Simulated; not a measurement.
# AlGaH (doublet): correlated methods under varied settings at a displaced geometry (v1)

Aim: run AlGaH (doublet) at one geometry under a spread of methods and options, and see what each costs and gives.

The runs use an electronic-structure code, Gaussian basis; the settings change from run to run.

20 further runs of the same task are left out: 1 for a known fault of the program, 10 that didn't finish, 9 set aside as unsound or not needed. Runs told in other sessions of the task aren't counted.

## 1. What is computed

The geometry is a PBE0/def2-TZVP stationary point (not a proven minimum) with its atoms shifted at random (size 0.040 Å). No spin-orbit coupling is included. The filled d shell of Ga may be among the frozen orbitals whatever the setting's name suggests.

3 atoms, charge 0, spin multiplicity 2.

Atoms are counted from 1 here; the program's logs count them from 0.

Bond lengths: Al1–Ga2 2.682 Å, Al1–H3 1.569 Å. Angles: Ga2–Al1–H3 177.9°.

## 2. CCSD(T) on UHF/cc-pVDZ

in.yaml

```yaml
crystal:
  periodic: [false, false, false]
  atoms:
    - {symbol: Al, position_ang: [-0.015433, -0.009008, 0.371206]}
    - {symbol: Ga, position_ang: [-0.016266, -0.025151, -2.310447]}
    - {symbol: H, position_ang: [0.031698, 0.034159, 1.939240]}
basis:
  gaussian: {orbitals: cc-pVDZ}
magnetization: {spin_polarized: true, initial_magnetization: 1}
correlation: {method: ccsd_t, electrons: outside_noble_gas}
output: {forces: true}
```

Launch:

```
dft run in.yaml --threads 1 --pin off --events-out ev --progress --plain --max-ram 2393MiB
```

What it wrote, cut to the lines that bear on the results:

```text
Functional definition: HF
  name "HF"
  cite "Fock, Z. Phys. 61, 126 (1930) doi:10.1007/BF01340294"
  parent pbe
[...]
548 factors; integrals over basis functions are off by at most 1.1e-3 eV
[...]
mean field -58930.66117775 eV, -2165.6618536455 hartree, gradient 1.3e-11 eV, S^2 0.932235; 39 other end points of the search recorded, 0 dependent functions left out
determinant -58930.66117775 eV, -2165.6618536455 hartree, with singles and doubles -58934.03285056 eV, -2165.7857603358 hartree
determinant -58930.65742585 eV, -2165.6617157655 hartree, with singles and doubles -58934.03469291 eV, -2165.7858280411 hartree
determinant -58930.65381197 eV, -2165.6615829582 hartree, with singles and doubles -58934.04847839 eV, -2165.7863346481 hartree
determinant -58930.65254362 eV, -2165.6615363472 hartree, with singles and doubles -58934.04819165 eV, -2165.7863241105 hartree
determinant -58929.40999844 eV, -2165.6158736540 hartree, with singles and doubles -58932.58393856 eV, -2165.7325138021 hartree
determinant -58929.40986535 eV, -2165.6158687629 hartree, with singles and doubles -58932.58326868 eV, -2165.7324891845 hartree
determinant -58929.40862408 eV, -2165.6158231470 hartree, with singles and doubles -58932.57767073 eV, -2165.7322834633 hartree
determinant -58929.27770754 eV, -2165.6110120531 hartree, with singles and doubles -58932.58510121 eV, -2165.7325565286 hartree
[...]
determinant -58927.85837669 eV, -2165.5588526064 hartree, with singles and doubles -58930.84937770 eV, -2165.6687698659 hartree
determinant -58927.85730051 eV, -2165.5588130575 hartree, with singles and doubles -58930.84215993 eV, -2165.6685046181 hartree
determinant -58930.66117775 eV, -2165.6618536455 hartree, with singles and doubles -58934.04237819 eV, -2165.7861104697 hartree
determinant -58930.65742585 eV, -2165.6617157655 hartree, with singles and doubles -58934.04343486 eV, -2165.7861493018 hartree
determinant -58930.65381197 eV, -2165.6615829582 hartree, with singles and doubles -58934.04829542 eV, -2165.7863279240 hartree
determinant -58930.65254362 eV, -2165.6615363472 hartree, with singles and doubles -58934.04808770 eV, -2165.7863202903 hartree
19 core orbitals not correlated: weight in the atoms' cores, before any rotation towards them, 1.000 or more for the frozen orbitals, at most 0.000 for the correlated occupied ones
reference -58930.65254362 eV, -2165.6615363472 hartree; 4, 3 occupied and 27, 28 virtual orbitals, 548 factors
second order -2.51808316 eV of doubles, -0.00000000 eV of singles
cycle   1  -3.39554574 eV  change   -1.7e-6 eV  update   2.7e-6
[...]
cycle   4  -3.39554778 eV  change    2.7e-7 eV  update   2.9e-7
perturbative correction -0.11653811 eV, -0.0042826964 hartree
[...]
Total energy: -58934.16462951 eV, -2165.7906031229 hartree
Atom 0 at    -0.015433    -0.009008     0.371206 Å, force    -0.018562    -0.016474    -0.526707 eV/Å
Atom 1 at    -0.016266    -0.025151    -2.310447 Å, force    -0.000950    -0.001692    -0.173416 eV/Å
Atom 2 at     0.031698     0.034159     1.939240 Å, force     0.019511     0.018166     0.700124 eV/Å
Dipole moment:    -0.005149    -0.003753    -0.005119 e Å
```

It took 28 s on 1 thread of Intel Xeon 6975P-C, shared host.

From the report: ⟨S²⟩ of the determinant 0.778 (pure doublet: 0.75); correlation -3.5121 eV; T1 0.027; largest double amplitude 0.08.

## 3. HF (UHF)/aug-cc-pVDZ

in.yaml: that of step 2 with these lines changed.

```diff
@@ -7,5 +7,6 @@
 basis:
-  gaussian: {orbitals: cc-pVDZ}
+  gaussian: {orbitals: aug-cc-pVDZ}
 magnetization: {spin_polarized: true, initial_magnetization: 1}
-correlation: {method: ccsd_t, electrons: outside_noble_gas}
-output: {forces: true}
+hamiltonian: {xc: hf}
+scf: {lower_state_search: full}
+output: {orbitals: {seedname: orbitals}}
```

The command is unchanged.

What it wrote, cut to the lines that bear on the results:

```text
Functional definition: HF
  name "HF"
  cite "Fock, Z. Phys. 61, 126 (1930) doi:10.1007/BF01340294"
  parent pbe
[...]
766 factors; integrals over basis functions are off by at most 6.8e-4 eV
[...]
mean field -58930.72078245 eV, -2165.6640440779 hartree, gradient 7.5e-6 eV, S^2 0.937405; 7 other end points of the search recorded, 0 dependent functions left out
reference -58930.72078245 eV, -2165.6640440779 hartree; 23, 22 occupied and 49, 50 virtual orbitals, 766 factors
Total energy: -58930.72078245 eV, -2165.6640440779 hartree
```

Wall time 24 s (1 thread of Intel Xeon 6975P-C, shared host).

From the report: ⟨S²⟩ of the determinant 0.937 (pure doublet: 0.75).

## 4. CCSD on UHF/6-31G

in.yaml: that of step 3 with these lines changed.

```diff
@@ -7,6 +7,4 @@
 basis:
-  gaussian: {orbitals: aug-cc-pVDZ}
+  gaussian: {orbitals: 6-31G, fitting: {mean_field: def2-universal-jkfit}}
 magnetization: {spin_polarized: true, initial_magnetization: 1}
-hamiltonian: {xc: hf}
-scf: {lower_state_search: full}
-output: {orbitals: {seedname: orbitals}}
+correlation: {method: ccsd, electrons: valence}
```

Launched as before.

What it wrote, cut to the lines that bear on the results:

```text
Functional definition: HF
  name "HF"
  cite "Fock, Z. Phys. 61, 126 (1930) doi:10.1007/BF01340294"
  parent pbe
[...]
412 factors; integrals over basis functions are off by at most 9.2e-2 eV
[...]
mean field -58921.80752518 eV, -2165.3364879148 hartree, gradient 9.7e-10 eV, S^2 0.762942; 24 other end points of the search recorded, 0 dependent functions left out
determinant -58921.80752518 eV, -2165.3364879148 hartree, with singles and doubles -58928.13676631 eV, -2165.5690832361 hartree
determinant -58921.80681061 eV, -2165.3364616547 hartree, with singles and doubles -58928.13570293 eV, -2165.5690441576 hartree
determinant -58920.46288580 eV, -2165.2870733288 hartree, with singles and doubles -58926.81790156 eV, -2165.5206158507 hartree
determinant -58920.36637908 eV, -2165.2835267723 hartree, with singles and doubles -58926.83406048 eV, -2165.5212096799 hartree
[...]
determinant -58918.99550625 eV, -2165.2331481251 hartree, with singles and doubles -58925.08476935 eV, -2165.4569244166 hartree
determinant -58918.99424802 eV, -2165.2331018859 hartree, with singles and doubles -58925.01793646 eV, -2165.4544683531 hartree
determinant -58921.80752518 eV, -2165.3364879148 hartree, with singles and doubles -58928.13550417 eV, -2165.5690368535 hartree
determinant -58921.80681061 eV, -2165.3364616547 hartree, with singles and doubles -58928.13523148 eV, -2165.5690268322 hartree
14 core orbitals not correlated: weight in the atoms' cores, before any rotation towards them, 1.000 or more for the frozen orbitals, at most 0.000 for the correlated occupied ones
reference -58921.80752518 eV, -2165.3364879148 hartree; 9, 8 occupied and 21, 22 virtual orbitals, 412 factors
second order -6.08438608 eV of doubles, -0.00000000 eV of singles
cycle   1  -6.32797609 eV  change    2.9e-6 eV  update   2.9e-6
Total energy: -58928.13550127 eV, -2165.5690367468 hartree
```

Run time: 10 s. Hardware: 1 thread of Intel Xeon 6975P-C, shared host.

From the report: ⟨S²⟩ of the determinant 0.763 (pure doublet: 0.75); correlation -6.3280 eV; T1 0.016; largest double amplitude 0.07.

## 5. CCSDT on ROHF/def2-SVP

in.yaml

```yaml
crystal:
  periodic: [false, false, false]
  atoms:
    - {symbol: Al, position_ang: [-0.015433, -0.009008, 0.371206]}
    - {symbol: Ga, position_ang: [-0.016266, -0.025151, -2.310447]}
    - {symbol: H, position_ang: [0.031698, 0.034159, 1.939240]}
basis:
  gaussian: {orbitals: def2-SVP}
magnetization: {spin_polarized: false, initial_magnetization: 1}
hamiltonian: {pseudopotentials: {relativity: none}}
correlation: {method: ccsdt, electrons: outside_noble_gas}
output: {forces: true}
```

Launched as before.

What it wrote, cut to the lines that bear on the results:

```text
Functional definition: HF
  name "HF"
  cite "Fock, Z. Phys. 61, 126 (1930) doi:10.1007/BF01340294"
  parent pbe
[...]
836 factors; integrals over basis functions are off by at most 1.4e-7 eV
[...]
mean field -58922.45981942 eV, -2165.3604592858 hartree, gradient 3.0e-10 eV, S^2 0.750000; 14 other end points of the search recorded, 0 dependent functions left out
[...]
determinant -58922.45981942 eV, -2165.3604592858 hartree, with singles and doubles -58925.83837352 eV, -2165.4846188590 hartree
determinant -58922.45940973 eV, -2165.3604442300 hartree, with singles and doubles -58925.83813798 eV, -2165.4846102031 hartree
determinant -58920.29541254 eV, -2165.2809188003 hartree, with singles and doubles -58923.93755582 eV, -2165.4147650969 hartree
determinant -58920.29504858 eV, -2165.2809054248 hartree, with singles and doubles -58923.93892700 eV, -2165.4148154868 hartree
[...]
determinant -58922.45940973 eV, -2165.3604442300 hartree, with singles and doubles -58925.83799779 eV, -2165.4846050511 hartree
19 core orbitals not correlated: weight in the atoms' cores, before any rotation towards them, 1.000 or more for the frozen orbitals, at most 0.000 for the correlated occupied ones
reference -58922.45981942 eV, -2165.3604592858 hartree; 4, 3 occupied and 32, 33 virtual orbitals, 836 factors
second order -2.53034170 eV of doubles, -0.02667558 eV of singles
cycle   1  -3.11163550 eV  change   -5.5e-1 eV  update   8.6e-2
[...]
cycle   8  -3.53381054 eV  change  -2.3e-10 eV  update  6.9e-10
[...]
Total energy: -58925.99362995 eV, -2165.4903244277 hartree
Atom 0 at    -0.015433    -0.009008     0.371206 Å, force    -0.024865    -0.021053    -0.530320 eV/Å
Atom 1 at    -0.016266    -0.025151    -2.310447 Å, force     0.002864     0.001851    -0.038019 eV/Å
Atom 2 at     0.031698     0.034159     1.939240 Å, force     0.022001     0.019202     0.568339 eV/Å
Dipole moment:     0.003087     0.002448     0.037219 e Å
```

It took 53 s on 1 thread of Intel Xeon 6975P-C, shared host; peak memory 0.52 GiB.

From the report: correlation -3.5338 eV; T1 0.025; largest double amplitude 0.09.

## 6. CISD/def2-SVPD

in.yaml

```yaml
crystal:
  periodic: [false, false, false]
  atoms:
    - {symbol: Al, position_ang: [-0.015433, -0.009008, 0.371206]}
    - {symbol: Ga, position_ang: [-0.016266, -0.025151, -2.310447]}
    - {symbol: H, position_ang: [0.031698, 0.034159, 1.939240]}
basis:
  gaussian: {orbitals: def2-SVPD}
magnetization: {spin_polarized: false, initial_magnetization: 1}
correlation: {active_space: {ras: {orbitals: [8, 1, 47], electrons: 17, max_holes: 2, max_particles: 2}, fixed_orbitals: true}}
```

Launched as before.

What it wrote, cut to the lines that bear on the results:

```text
Functional definition: HF
  name "HF"
  cite "Fock, Z. Phys. 61, 126 (1930) doi:10.1007/BF01340294"
  parent pbe
[...]
652 factors; integrals over basis functions are off by at most 9.5e-4 eV
[...]
mean field -58922.52696169 eV, -2165.3629267188 hartree, gradient 8.7e-11 eV, S^2 0.750000; 10 other end points of the search recorded, 0 dependent functions left out
reference -58922.52696169 eV, -2165.3629267188 hartree; 23, 22 occupied and 47, 48 virtual orbitals, 652 factors
state -58928.95678119 eV, -2165.5992182271 hartree
Total energy: -58928.95678119 eV, -2165.5992182271 hartree
```

Run time: 24 s. Hardware: 1 thread of Intel Xeon 6975P-C, shared host.

From the report: 186,584 determinants.

## 7. The runs in one table

```
                 level         correlated  functions  energy (eV)  time
CCSD(T) on UHF/cc-pVDZ  outside noble gas         50  -58934.1646  28 s
  HF (UHF)/aug-cc-pVDZ                            72  -58930.7208  24 s
     CCSD on UHF/6-31G            valence         44  -58928.1355  10 s
CCSDT on ROHF/def2-SVP  outside noble gas         55  -58925.9936  53 s
        CISD/def2-SVPD            valence         70  -58928.9568  24 s
```

## 8. Results

| quantity | value |
| --- | --- |
| runs | 5 |
| quickest | CCSD on UHF/6-31G, 10 s |
| slowest | CCSDT on ROHF/def2-SVP, 53 s |

What this shows: Total energies in different bases, with other cores or another treatment of relativity can't be set against each other. «valence» and «outside noble gas» are the program's key words; the logs give how many orbitals each freezes, and for Ga to Kr the 3d shell needn't follow the word's plain sense. CCSDT on ROHF/def2-SVP took 5 times as long as CCSD on UHF/6-31G; the jobs differ in more than the method.
